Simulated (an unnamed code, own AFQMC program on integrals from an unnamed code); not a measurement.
# Ge2H2 (singlet): quantum Monte Carlo beside coupled cluster at distance Ge1–Ge2 = 2.289 Å, cc-pVDZ

Aim: compute Ge2H2 (singlet) with auxiliary-field quantum Monte Carlo on the same integrals as coupled cluster, and set the energies side by side.

Program: unnamed code, Gaussian basis, and an in-house AFQMC program on its integrals; all values are calculated. Level of theory: cc-pVDZ, frozen cores. These are calculated values, not measurements.

Plan: PBE (unrestricted); r2SCAN (unrestricted); PBE0 (unrestricted); B3LYP (unrestricted); wB97M-V (unrestricted); B2PLYP (unrestricted); CCSD(T) on RHF; CCSDT(Q) on RHF; Phaseless AFQMC, single-determinant trial on RHF; Free-projection AFQMC, CISD trial on RHF; Phaseless AFQMC, single-determinant trial on RHF; Phaseless AFQMC, CISD trial on RHF; UHF; CCSD(T) on UHF; CCSDT(Q) on UHF; Phaseless AFQMC, single-determinant trial on UHF; Free-projection AFQMC, CISD trial on UHF; Phaseless AFQMC, single-determinant trial on UHF; Phaseless AFQMC, CISD trial on UHF.

5 further runs of the same task are left out: 5 that didn't finish.

## Step 1: What is computed

The geometry derives from a PBE0/def2-TZVP stationary point (not a proven minimum). One bond is set to the value named and the two fragments are kept rigid. No spin-orbit coupling is included. The filled d shell of Ge may be among the frozen orbitals whatever the setting's name suggests; the logs give the count.

4 atoms, charge 0, spin multiplicity 1.

Atoms are counted from 1 here; the program's logs count them from 0.

Bond lengths: Ge1–Ge2 2.289 Å, Ge1–H3 1.538 Å, Ge1–H4 1.538 Å. Angles: Ge2–Ge1–H3 124.9°, Ge2–Ge1–H4 124.9°, H3–Ge1–H4 110.3°.

## Step 2: PBE (unrestricted)

in.yaml reads:

```yaml
crystal:
  periodic: [false, false, false]
  atoms:
    - {symbol: Ge, position_ang: [0.000000, 0.000000, 1.116883]}
    - {symbol: Ge, position_ang: [0.000000, 0.000000, -1.172282]}
    - {symbol: H, position_ang: [0.000000, 1.262069, 1.996235]}
    - {symbol: H, position_ang: [0.000000, -1.262069, 1.996235]}
basis:
  gaussian: {orbitals: cc-pVDZ}
magnetization: {spin_polarized: true, initial_magnetization: 0}
hamiltonian: {xc: {name: PBE}}
output: {orbitals: {seedname: orbitals}}
```

The run is started by

```
> dft run in.yaml --threads 1 --pin off --events-out ev --progress --plain --max-ram 1382MiB
```

Standard output:

```text
Functional definition: PBE
  name "PBE"
  cite "Perdew, Burke & Ernzerhof, Phys. Rev. Lett. 77, 3865 (1996) doi:10.1103/PhysRevLett.77.3865"
  parent pbe
  parameter kappa = 0.804
  parameter beta = 0.06672455060314922
  exchange = pbe_x(kappa = kappa, mu = beta*pi^2/3)
  correlation = pbe_c(beta = beta)
742 factors; integrals over basis functions are off by at most 1.2e-3 eV
mean field evaluation 1: about -113047.2202 eV, gradient 1.1e1 eV
mean field evaluation 2: about -113037.8578 eV, gradient 3.2e1 eV
mean field evaluation 4: about -113048.4306 eV, gradient 1.2e0 eV
mean field evaluation 8: about -113048.4442 eV, gradient 8.7e-3 eV
mean field evaluation 16: about -113048.4424 eV, gradient 5.1e-1 eV
mean field evaluation 32: about -113048.4461 eV, gradient 1.8e-5 eV
mean field evaluation 64: about -113047.9093 eV, gradient 1.4e-4 eV
mean field evaluation 96: about -113047.5232 eV, gradient 3.5e0 eV
mean field -113048.44613780 eV, -4154.4537685753 hartree, gradient 6.7e-6 eV, S^2 0.094173; 15 other end points of the search recorded, 0 dependent functions left out
reference -113048.44616736 eV, -4154.4537696614 hartree; 33, 33 occupied and 31, 31 virtual orbitals, 742 factors
Total energy: -113048.44616736 eV, -4154.4537696614 hartree
```

Run time: 13 s. Hardware: 1 thread of Arm Neoverse V2, shared host.

From the report: ⟨S²⟩ of the determinant 0.094 (pure singlet: 0.00).

## Step 3: r2SCAN (unrestricted)

in.yaml: that of step 2 with these lines changed.

```diff
@@ -10,3 +10,2 @@
 magnetization: {spin_polarized: true, initial_magnetization: 0}
-hamiltonian: {xc: {name: PBE}}
-output: {orbitals: {seedname: orbitals}}
+hamiltonian: {xc: {name: r2SCAN}}
```

Same command.

Standard output, cut to the lines that bear on the results:

```text
Functional definition: r2SCAN
  name "r2SCAN"
  cite "Furness, Kaplan, Ning, Perdew & Sun, J. Phys. Chem. Lett. 11, 8208 (2020) doi:10.1021/acs.jpclett.0c02405"
  cite "Furness, Kaplan, Ning, Perdew & Sun, J. Phys. Chem. Lett. 11, 9248 (2020) doi:10.1021/acs.jpclett.0c03077"
  parent r2scan
[...]
742 factors; integrals over basis functions are off by at most 1.2e-3 eV
[...]
mean field -113064.87817281 eV, -4155.0576347237 hartree, gradient 3.2e-5 eV, S^2 0.349081; 13 other end points of the search recorded, 0 dependent functions left out
reference -113064.87818275 eV, -4155.0576350891 hartree; 33, 33 occupied and 31, 31 virtual orbitals, 742 factors
Total energy: -113064.87818275 eV, -4155.0576350891 hartree
```

Run time: 24 s. Hardware: 1 thread of Arm Neoverse V2, shared host.

From the report: ⟨S²⟩ of the determinant 0.349 (pure singlet: 0.00).

## Step 4: PBE0 (unrestricted)

in.yaml: that of step 3 with these lines changed.

```diff
@@ -10,2 +10,3 @@
 magnetization: {spin_polarized: true, initial_magnetization: 0}
-hamiltonian: {xc: {name: r2SCAN}}
+hamiltonian: {xc: {name: PBE0}}
+output: {orbitals: {seedname: orbitals}}
```

Same command.

Standard output, cut to the lines that bear on the results:

```text
Functional definition: PBE0
  name "PBE0"
  cite "Adamo & Barone, J. Chem. Phys. 110, 6158 (1999) doi:10.1063/1.478522"
  cite "Perdew, Burke & Ernzerhof, Phys. Rev. Lett. 77, 3865 (1996) doi:10.1103/PhysRevLett.77.3865"
  parent pbe
[...]
742 factors; integrals over basis functions are off by at most 1.2e-3 eV
[...]
mean field -113051.28282282 eV, -4154.5580148270 hartree, gradient 4.6e-6 eV, S^2 0.144910; 6 other end points of the search recorded, 0 dependent functions left out
reference -113051.28284507 eV, -4154.5580156447 hartree; 33, 33 occupied and 31, 31 virtual orbitals, 742 factors
Total energy: -113051.28284507 eV, -4154.5580156447 hartree
```

Run time: 9 s. Hardware: 1 thread of Arm Neoverse V2, shared host.

From the report: ⟨S²⟩ of the determinant 0.145 (pure singlet: 0.00).

## Step 5: B3LYP (unrestricted)

in.yaml: that of step 4 with these lines changed.

```diff
@@ -10,3 +10,2 @@
 magnetization: {spin_polarized: true, initial_magnetization: 0}
-hamiltonian: {xc: {name: PBE0}}
-output: {orbitals: {seedname: orbitals}}
+hamiltonian: {xc: {name: B3LYP}}
```

Same command.

Standard output, cut to the lines that bear on the results:

```text
Functional definition: B3LYP
  name "B3LYP"
  cite "Stephens, Devlin, Chabalowski & Frisch, J. Phys. Chem. 98, 11623 (1994) doi:10.1021/j100096a001"
  cite "Becke, Phys. Rev. A 38, 3098 (1988) doi:10.1103/PhysRevA.38.3098"
  cite "Lee, Yang & Parr, Phys. Rev. B 37, 785 (1988) doi:10.1103/PhysRevB.37.785"
  cite "Vosko, Wilk & Nusair, Can. J. Phys. 58, 1200 (1980) doi:10.1139/p80-159"
[...]
742 factors; integrals over basis functions are off by at most 1.2e-3 eV
[...]
mean field -113068.24173317 eV, -4155.1812432872 hartree, gradient 5.1e-6 eV, S^2 0.055284; 10 other end points of the search recorded, 0 dependent functions left out
reference -113068.24194269 eV, -4155.1812509867 hartree; 33, 33 occupied and 31, 31 virtual orbitals, 742 factors
Total energy: -113068.24194269 eV, -4155.1812509867 hartree
```

Run time: 14 s. Hardware: 1 thread of Arm Neoverse V2, shared host.

From the report: ⟨S²⟩ of the determinant 0.055 (pure singlet: 0.00).

## Step 6: wB97M-V (unrestricted)

in.yaml: that of step 5 with these lines changed.

```diff
@@ -10,2 +10,3 @@
 magnetization: {spin_polarized: true, initial_magnetization: 0}
-hamiltonian: {xc: {name: B3LYP}}
+hamiltonian: {xc: {name: wB97M-V}}
+output: {orbitals: {seedname: orbitals}}
```

Same command.

Standard output, cut to the lines that bear on the results:

```text
Functional definition: wB97M-V
  name "wB97M-V"
  cite "Mardirossian & Head-Gordon, J. Chem. Phys. 144, 214110 (2016) doi:10.1063/1.4952647"
  cite "Becke, J. Chem. Phys. 107, 8554 (1997) doi:10.1063/1.475007"
  cite "Vydrov & Van Voorhis, J. Chem. Phys. 133, 244103 (2010) doi:10.1063/1.3521275"
  # Of w^i u^j: cxij and so on, Table III.
[...]
  gx(w, u) = 1 - cx + cx01*u + cx10*w
  gss(w, u) = css00 + css04*u^4 + css10*w + css20*w^2 + css43*w^4*u^3
  gos(w, u) = cos00 + cos10*w + (cos20 + cos21*u)*w^2 + (cos60 + cos61*u)*w^6
[...]
      + integral(e_c_pw_mod_opposite_spin*gos(b97_w_opposite, b97_u_opposite)) + vv10(b, c)
742 factors; integrals over basis functions are off by at most 1.2e-3 eV
201 factors; integrals over basis functions are off by at most 2.8e-6 eV
[...]
mean field -113059.12015313 eV, -4154.8460314036 hartree, gradient 6.0e-6 eV, S^2 0.000000; 3 other end points of the search recorded, 0 dependent functions left out
reference -113059.12018734 eV, -4154.8460326607 hartree; 33, 33 occupied and 31, 31 virtual orbitals, 742 factors
Total energy: -113059.12018734 eV, -4154.8460326607 hartree
```

Run time: 22 s. Hardware: 1 thread of Arm Neoverse V2, shared host; peak memory 0.32 GiB.

From the report: ⟨S²⟩ of the determinant 0.000 (pure singlet: 0.00).

## Step 7: B2PLYP (unrestricted)

in.yaml: that of step 6 with these lines changed.

```diff
@@ -10,3 +10,3 @@
 magnetization: {spin_polarized: true, initial_magnetization: 0}
-hamiltonian: {xc: {name: wB97M-V}}
-output: {orbitals: {seedname: orbitals}}
+hamiltonian: {xc: {name: B2PLYP}}
+correlation: {electrons: outside_noble_gas}
```

The command is unchanged.

Standard output, cut to the lines that bear on the results:

```text
Functional definition: B2PLYP
  name "B2PLYP"
  cite "Grimme, J. Chem. Phys. 124, 034108 (2006) doi:10.1063/1.2148954"
  cite "Becke, Phys. Rev. A 38, 3098 (1988) doi:10.1103/PhysRevA.38.3098"
  cite "Lee, Yang & Parr, Phys. Rev. B 37, 785 (1988) doi:10.1103/PhysRevB.37.785"
[...]
742 factors; integrals over basis functions are off by at most 1.2e-3 eV
[...]
mean field -113041.21692793 eV, -4154.1881000124 hartree, gradient 2.7e-6 eV, S^2 0.206971; 8 other end points of the search recorded, 0 dependent functions left out
28 core orbitals not correlated: weight in the atoms' cores, before any rotation towards them, 0.999 or more for the frozen orbitals, at most 0.001 for the correlated occupied ones
reference -113041.21706153 eV, -4154.1881049222 hartree; 5, 5 occupied and 31, 31 virtual orbitals, 742 factors
second order -5.63933855 eV of doubles, -0.00000000 eV of singles
Total energy: -113042.73968294 eV, -4154.2440602269 hartree
```

Run time: 11 s. Hardware: 1 thread of Arm Neoverse V2, shared host.

From the report: ⟨S²⟩ of the determinant 0.207 (pure singlet: 0.00).

## Step 8: CCSD(T) on RHF

in.yaml: that of step 7 with these lines changed.

```diff
@@ -9,4 +9,3 @@
   gaussian: {orbitals: cc-pVDZ}
-magnetization: {spin_polarized: true, initial_magnetization: 0}
-hamiltonian: {xc: {name: B2PLYP}}
-correlation: {electrons: outside_noble_gas}
+magnetization: {spin_polarized: false}
+correlation: {method: ccsd_t, electrons: outside_noble_gas, hamiltonian_folder: ham}
```

Launched as before.

Standard output, cut to the lines that bear on the results:

```text
Functional definition: HF
  name "HF"
  cite "Fock, Z. Phys. 61, 126 (1930) doi:10.1007/BF01340294"
  parent pbe
[...]
742 factors; integrals over basis functions are off by at most 1.2e-3 eV
[...]
mean field -112975.41623829 eV, -4151.7699692697 hartree, gradient 2.5e-6 eV, S^2 0.000000; 1 other end points of the search recorded, 0 dependent functions left out; unrestricted orbitals would lower it
determinant -112975.41623829 eV, -4151.7699692697 hartree, with singles and doubles -112980.80016498 eV, -4151.9678249261 hartree
determinant -112972.79420265 eV, -4151.6736112372 hartree, with singles and doubles -112977.77933242 eV, -4151.8568113772 hartree
28 core orbitals not correlated: weight in the atoms' cores, before any rotation towards them, 0.999 or more for the frozen orbitals, at most 0.000 for the correlated occupied ones
reference -112975.41623829 eV, -4151.7699692697 hartree; 5, 5 occupied and 31, 31 virtual orbitals, 742 factors
second order -4.38409847 eV of doubles, -0.00000000 eV of singles
cycle   1  -5.38389331 eV  change    3.3e-5 eV  update   5.3e-4
[...]
cycle   7  -5.38386195 eV  change    1.7e-6 eV  update   1.3e-6
perturbative correction -0.21676577 eV, -0.0079659951 hartree
Total energy: -112981.01686601 eV, -4151.9757885421 hartree
```

Run time: 1.8 s. Hardware: 1 thread of Arm Neoverse V2, shared host.

From the report: correlation -5.6006 eV; T1 0.019; largest double amplitude 0.18.

This run also writes the integrals to the folder ham.

## Step 9: CCSDT(Q) on RHF

in.yaml: that of step 8 with these lines changed.

```diff
@@ -10,2 +10,2 @@
 magnetization: {spin_polarized: false}
-correlation: {method: ccsd_t, electrons: outside_noble_gas, hamiltonian_folder: ham}
+correlation: {method: ccsdt_q, electrons: outside_noble_gas}
```

Launched as before.

Standard output, cut to the lines that bear on the results:

```text
Functional definition: HF
  name "HF"
  cite "Fock, Z. Phys. 61, 126 (1930) doi:10.1007/BF01340294"
  parent pbe
[...]
1267 factors; integrals over basis functions are off by at most 2.0e-7 eV
[...]
mean field -112975.41637049 eV, -4151.7699741279 hartree, gradient 1.5e-6 eV, S^2 0.000000; 1 other end points of the search recorded, 0 dependent functions left out; unrestricted orbitals would lower it
determinant -112975.41637049 eV, -4151.7699741279 hartree, with singles and doubles -112980.80029973 eV, -4151.9678298781 hartree
determinant -112972.79432860 eV, -4151.6736158659 hartree, with singles and doubles -112977.77947092 eV, -4151.8568164670 hartree
28 core orbitals not correlated: weight in the atoms' cores, before any rotation towards them, 0.999 or more for the frozen orbitals, at most 0.000 for the correlated occupied ones
reference -112975.41637049 eV, -4151.7699741279 hartree; 5, 5 occupied and 31, 31 virtual orbitals, 1267 factors
second order -4.38413235 eV of doubles, -0.00000000 eV of singles
cycle   1  -5.04480979 eV  change   -6.6e-1 eV  update   9.7e-2
[...]
cycle  16  -5.63430157 eV  change    2.7e-7 eV  update   9.7e-7
perturbative correction -0.01709804 eV, -0.0006283414 hartree
Total energy: -112981.06777010 eV, -4151.9776592328 hartree
```

Run time: 5.5 s. Hardware: 1 thread of Arm Neoverse V2, shared host.

From the report: correlation -5.6514 eV; T1 0.020; largest double amplitude 0.20.

## Step 10: Phaseless AFQMC, single-determinant trial on RHF

It reads the integrals that the CCSD(T) run on this determinant wrote.

The run is started by

```
> afqmc ham --method phaseless --trial hf --walkers 140 --populations 1 --least-time 40 --time-step 0.005 --steps-per-block 20 --equilibration-blocks 112 --max-blocks 600 --target-error 0.00114 --factor-cut 1e-05 --seed 64 --taylor-order 6
```

Standard output:

```text
orbitals 36  electrons 5 5  factors 294 of 742
reference energy -4151.76996927 Eh
CCSD correlation -0.19785305 Eh in 12 cycles, weight of the determinant in the CISD state 0.8431
energy of the start -4151.769969 Eh
 block  time / (1/Eh)  mean weight  energy / Eh
     1     0.100  1.0006  -4151.798981
     2     0.200  1.0008  -4151.823297
     3     0.300  1.0002  -4151.846070
     4     0.400  1.0029  -4151.862576
     5     0.500  1.0001  -4151.881907
     6     0.600  1.0024  -4151.894026
     7     0.700  0.9993  -4151.903521
     8     0.800  1.0002  -4151.903868
     9     0.900  0.9996  -4151.911676
    10     1.000  1.0005  -4151.920945
    18     1.800  1.0018  -4151.957504
    35     3.500  1.0015  -4151.990518
    52     5.200  1.0005  -4151.980857
    69     6.900  0.9992  -4152.001194
    86     8.600  1.0004  -4151.984134
   103    10.300  0.9995  -4151.991686
   120    12.000  0.9993  -4151.960107
   137    13.700  1.0010  -4151.955783
   154    15.400  1.0007  -4151.995375
   171    17.100  0.9995  -4151.980474
   188    18.800  1.0004  -4151.953687
   205    20.500  1.0009  -4151.954547
   222    22.200  0.9979  -4151.963140
   239    23.900  1.0015  -4151.959507
   256    25.600  1.0005  -4151.966296
   273    27.300  1.0003  -4151.967563
   290    29.000  0.9996  -4151.967435
   307    30.700  0.9985  -4151.985500
   324    32.400  0.9995  -4151.992060
   341    34.100  0.9998  -4151.979776
   358    35.800  0.9990  -4151.977361
   375    37.500  1.0017  -4151.999844
   392    39.200  1.0002  -4151.979626
   409    40.900  1.0000  -4151.980245
   426    42.600  0.9996  -4151.983943
   443    44.300  0.9996  -4151.984640
   460    46.000  0.9990  -4151.975760
   477    47.700  0.9987  -4151.974602
   494    49.400  0.9998  -4151.970833
   511    51.100  1.0009  -4151.964828
   528    52.800  1.0003  -4151.954893
   545    54.500  0.9991  -4151.961214
   562    56.200  0.9996  -4151.957726
   579    57.900  1.0003  -4151.969365
   596    59.600  1.0010  -4151.979581
   613    61.300  0.9992  -4151.973207
   630    63.000  0.9991  -4151.959955
   647    64.700  1.0009  -4151.980435
   664    66.400  1.0003  -4151.976457
   681    68.100  1.0000  -4151.968019
   698    69.800  1.0000  -4151.983171
blocks merged  error / Eh  count
     1  0.000531  600
     2  0.000717  300
     4  0.000953  150
     8  0.001212  75
    16  0.001438  37
    32  0.001702  18
    64  0.001941  9
energy -4151.971909 +/- 0.001702 Eh
```

Energy -112980.9113 ± 0.0463 eV. Caveats: constraint bias not in the error.

## Step 11: Free-projection AFQMC, CISD trial on RHF

It reads the integrals that the CCSD(T) run on this determinant wrote.

The run is started by

```
> afqmc ham --method free --trial cisd --walkers 70 --time-step 0.03 --max-blocks 80 --target-error 0.00038 --factor-cut 1e-05 --seed 9351 --times 0,0.21,0.42,0.81,1.2,1.8,2.4,3 --taylor-order 8
```

Standard output:

```text
orbitals 36  electrons 5 5  factors 294 of 742
reference energy -4151.76996927 Eh
CCSD correlation -0.19785305 Eh in 12 cycles, weight of the determinant in the CISD state 0.8431
repeat  energy at the last time / Eh  error
    10  -4151.976834  0.001191
    20  -4151.976999  0.000755
    30  -4151.977486  0.000675
    40  -4151.977443  0.000563
    50  -4151.977360  0.000484
    60  -4151.977714  0.000445
    70  -4151.977438  0.000409
    80  -4151.977641  0.000391
time / (1/Eh)  energy / Eh  error  mean overlap
  0.00  -4151.968172  0.000293  1.1870
  0.21  -4151.971181  0.000286  1.1741
  0.42  -4151.972949  0.000263  1.1736
  0.81  -4151.974949  0.000297  1.1689
  1.20  -4151.975956  0.000301  1.1755
  1.80  -4151.976862  0.000355  1.1816
  2.40  -4151.976725  0.000377  1.1934
  3.00  -4151.977641  0.000391  1.1747
energy -4151.977641 +/- 0.000391 Eh
```

Hardware: 1 thread of Arm Neoverse V2, shared host.

Energy -112981.0673 ± 0.0106 eV. Caveats: remainder of the start not in the error.

## Step 12: Phaseless AFQMC, single-determinant trial on RHF (settings varied)

It reads the integrals that the CCSD(T) run on this determinant wrote.

The run is started by

```
> afqmc ham --method phaseless --trial hf --walkers 80 --populations 1 --least-time 40 --time-step 0.02 --steps-per-block 10 --equilibration-blocks 30 --max-blocks 100 --target-error 0.00076 --factor-cut 0.001 --seed 1090 --taylor-order 6
```

Standard output:

```text
orbitals 36  electrons 5 5  factors 174 of 742
reference energy -4151.76996927 Eh
CCSD correlation -0.19782870 Eh in 12 cycles, weight of the determinant in the CISD state 0.8431
energy of the start -4151.769969 Eh
 block  time / (1/Eh)  mean weight  energy / Eh
     1     0.200  1.0047  -4151.827531
     2     0.400  1.0110  -4151.859773
     3     0.600  1.0056  -4151.884558
     4     0.800  1.0113  -4151.909244
     5     1.000  1.0062  -4151.924640
     6     1.200  1.0078  -4151.936665
     7     1.400  1.0076  -4151.943428
     8     1.600  1.0043  -4151.947257
     9     1.800  1.0048  -4151.960847
    10     2.000  1.0087  -4151.961148
    13     2.600  1.0079  -4151.992031
    16     3.200  1.0069  -4151.989908
    19     3.800  0.9907  -4151.979852
    22     4.400  1.0043  -4151.958821
    25     5.000  1.0019  -4151.966451
    28     5.600  1.0026  -4151.954383
    31     6.200  1.0038  -4151.952122
    34     6.800  0.9995  -4151.946574
    37     7.400  0.9936  -4151.933683
    40     8.000  1.0049  -4151.949486
    43     8.600  0.9956  -4151.955701
    46     9.200  1.0088  -4151.971430
    49     9.800  0.9994  -4151.967743
    52    10.400  1.0015  -4151.972267
    55    11.000  0.9974  -4151.941017
    58    11.600  1.0075  -4151.976939
    61    12.200  1.0025  -4151.986028
    64    12.800  1.0036  -4151.977289
    67    13.400  1.0013  -4151.965758
    70    14.000  0.9954  -4151.954629
    73    14.600  1.0026  -4151.962203
    76    15.200  1.0002  -4151.966844
    79    15.800  1.0031  -4152.000079
    82    16.400  1.0083  -4152.030041
    85    17.000  0.9976  -4151.965674
    88    17.600  0.9973  -4151.965173
    91    18.200  1.0003  -4151.982976
    94    18.800  0.9964  -4151.993467
    97    19.400  1.0010  -4151.993891
   100    20.000  1.0031  -4151.993712
   103    20.600  1.0012  -4151.994581
   106    21.200  0.9897  -4151.957422
   109    21.800  0.9943  -4151.974961
   112    22.400  0.9997  -4151.982053
   115    23.000  1.0039  -4151.965169
   118    23.600  1.0009  -4151.954007
   121    24.200  0.9965  -4151.950822
   124    24.800  0.9961  -4151.958490
   127    25.400  1.0080  -4151.989903
   130    26.000  0.9960  -4151.999204
blocks merged  error / Eh  count
     1  0.002064  100
     2  0.002787  50
     4  0.003664  25
     8  0.004495  12
energy -4151.972951 +/- 0.003664 Eh
```

Hardware: 1 thread of Arm Neoverse V2, shared host.

Energy -112980.9396 ± 0.0997 eV. The run doesn't count as converged. Caveats: constraint bias not in the error; error not settled; error above the target. The error still grows with block length (0.0758 to 0.1223 eV), so the bar may be too small.

[end of part 1 of 2]
